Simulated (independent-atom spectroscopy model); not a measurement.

Aim: from the formula and density of NClOF4, work out its electron mean free paths, its fluorescence spectrum, its core-loss edges and its thin-foil X-ray spectrum.

The numbers are computed with independent-atom spectroscopy model (version 2): independent atoms, textbook formulas over atomic cross sections; no chemical shifts or fine structure; level and line energies, yields and scattering factors come from tables.

### Step 1. What is given

```
formula          : NClOF4
density          : 2.248 g/cm³ (from a DFT-relaxed cell)
molar mass       : 141.45 g/mol
atoms per volume : 67.0 per nm³
```

```csv
element,atoms (%),mass (%)
N,14.3,9.9
Cl,14.3,25.1
O,14.3,11.3
F,57.1,53.7
```

### Step 2. How far electrons travel

Model: electron mean free paths: inelastic by TPP-2M with the stated gap parameter, elastic and transport from Dirac partial-wave cross sections of free atoms, attenuation length as the inelastic path times 1 - 0.738 albedo.

Given to the script:

```json
{
  "elements": ["N", "Cl", "O", "F"],
  "counts": [1, 1, 1, 4],
  "density": 2.248,
  "electron_energy": [165.0, 200.0, 266.0, 1400.0, 2000.0, 3000.0, 5000.0, 8000.0],
  "valence_electrons": 46,
  "tpp_gap_parameter": 0.0
}
```

Units: density in g/cm³, electron_energy in eV, tpp_gap_parameter in eV.

The script writes no log. Its result record:

```text
{
  "status": "converged",
  "inelastic [nm]": [0.8106, 0.89057, 1.0447, 3.4308, 4.5645, 6.3586, 9.7352, 14.501],
  "elastic [nm]": [0.71767, 0.80744, 0.95862, 2.9097, 3.8356, 5.3419, 8.2696, 12.574],
  "transport [nm]": [1.503, 1.8662, 2.6969, 31.023, 55.354, 108.97, 261.39, 596.08],
  "albedo": [0.35037, 0.32305, 0.2792, 0.099575, 0.076179, 0.055133, 0.035907, 0.02375],
  "attenuation_length [nm]": [0.601, 0.67824, 0.82941, 3.1787, 4.3079, 6.0999, 9.4772, 14.247],
  "plasmon_energy [eV]": 24.623
}
```

```csv
energy (eV),inelastic (nm),elastic (nm),transport (nm),3 × attenuation length (nm)
165.0,0.811,0.718,1.50,1.80
200.0,0.891,0.807,1.87,2.03
266.0,1.04,0.959,2.70,2.49
1400,3.43,2.91,31.0,9.54
2000,4.56,3.84,55.4,12.9
3000,6.36,5.34,109,18.3
5000,9.74,8.27,261,28.4
8000,14.5,12.6,596,42.7
```

### Step 3. X-ray fluorescence of a thick sample

Model: primary fluorescence of a thick sample under monochromatic X-rays (Sherman equation, cascade cross sections of xraylib); no secondary enhancement or detector response; lines over 1 keV and 0.3 percent, close pairs merged; depth is the 1/e depth of the way in and out.

Given to the script:

```json
{
  "elements": ["N", "Cl", "O", "F"],
  "counts": [1, 1, 1, 4],
  "density": 2.248,
  "photon_energy": 8.048,
  "incidence_angle": 45,
  "take_off_angle": 45
}
```

Units: density in g/cm³, photon_energy in keV, incidence_angle in degrees, take_off_angle in degrees.

The script writes no log. Its result record:

```text
{
  "status": "converged",
  "line_element": ["Cl", "Cl"],
  "line_name": ["Ka1+2", "Kb1+3"],
  "line_energy [keV]": [2.6219, 2.8156],
  "line_intensity [% of strongest]": [100.0, 9.6656],
  "line_depth [um]": [8.3494, 9.9979]
}
```

Spectrum (XRF); heights are relative areas.

```
Cl Kα1+2 2.622       100 ################################
Cl Kβ1+3 2.816      9.67 ###
```
(% of the strongest)

### Step 4. Energy-loss signals

Model: core-loss signal of a thin specimen = atoms x partial cross section (first Born, Dirac-Hartree-Slater continuum), each subshell from its own tabulated edge; single scattering, no white lines; K, p, d and f edges from 35 to 3200 eV, the lower partner alone where a pair is split widely.

Given to the script:

```json
{
  "elements": ["N", "Cl", "O", "F"],
  "counts": [1, 1, 1, 4],
  "density": 2.248,
  "beam_energy": 80,
  "collection_angle": 10,
  "window": 100
}
```

Units: density in g/cm³, beam_energy in keV, collection_angle in mrad, window in eV.

The script writes no log. Its result record:

```text
{
  "status": "converged",
  "edge_element": ["Cl", "N", "O", "F"],
  "edge_name": ["L23", "K", "K", "K"],
  "edge_energy [eV]": [200.0, 401.6, 532.0, 685.4],
  "edge_cross_section [b]": [42628.0, 2791.4, 1394.5, 721.37],
  "edge_signal [% of strongest]": [100.0, 6.5482, 3.2713, 6.7689]
}
```

Spectrum (EELS), without widths or background.

```
Cl L23 200.0       100 ################################
   N K 401.6      6.55 ###########
   O K 532.0      3.27 #####
   F K 685.4      6.77 ###########
```
(bars on a logarithmic scale, % of the strongest)

### Step 5. Thin-foil X-ray spectrum

Model: thin-foil X-ray emission: photons = atoms x relativistic binary-encounter-Bethe cross section (averaged denominator) with Coster-Kronig feeding x tabulated yield and branching; no absorption or detector response; main K, L (from Ca) and M (from Gd) lines over 0.5 percent, close pairs merged.

Given to the script:

```json
{
  "elements": ["N", "Cl", "O", "F"],
  "counts": [1, 1, 1, 4],
  "density": 2.248,
  "beam_energy": 200.0,
  "range_end": 20
}
```

Units: density in g/cm³, beam_energy in keV, range_end in keV.

The script writes no log. Its result record:

```text
{
  "status": "converged",
  "line_element": ["N", "O", "F", "Cl", "Cl"],
  "line_name": ["Ka1+2", "Ka1+2", "Ka1+2", "Ka1+2", "Kb1+3"],
  "line_energy [keV]": [0.3924, 0.5249, 0.6768, 2.6219, 2.8156],
  "line_intensity [% of strongest]": [19.156, 22.096, 100.0, 41.246, 3.3293]
}
```

Spectrum (EDX); heights are relative areas.

```
N Kα1+2 0.3924      19.2 ######
O Kα1+2 0.5249      22.1 #######
F Kα1+2 0.6768       100 ################################
Cl Kα1+2 2.622      41.2 #############
Cl Kβ1+3 2.816      3.33 #
```
(% of the strongest)

### Step 6. Summary of results

| quantity | value |
| --- | --- |
| inelastic path at 1400 eV | 3.43 nm |
| attenuation length there | 3.18 nm |
| free-electron plasmon energy | 24.6 eV |
| strongest fluorescence line | Cl Kα1+2, 2.622 keV |
| depth of that line | 8.35 μm |
| strongest loss edge | Cl L23, 200.0 eV |
| strongest thin-foil line | F Kα1+2, 0.6768 keV |

What this shows: Three attenuation lengths at 1400 eV make 9.5 nm, the depth that gives 95 % of the signal at normal exit. Above that the inelastic path grows about as energy to the power 0.83. With the gap parameter at zero the paths are too short if the compound is an insulator. The strongest feature of the fluorescence is Cl Kα1+2 at 2.622 keV. With 14 % of the atoms, Cl carries 100 % of the listed signal. N, O and F show nothing within the model's range and threshold. In the loss spectrum the strongest is Cl L23 at 200.0 eV; Cl gives 86 % of the summed signal with 14 % of the atoms. The strongest feature of the thin-foil spectrum is F Kα1+2 at 0.6768 keV. With 57 % of the atoms, F carries 54 % of the listed signal. Independent atoms give no chemical shifts, near-edge structure or detector effects.
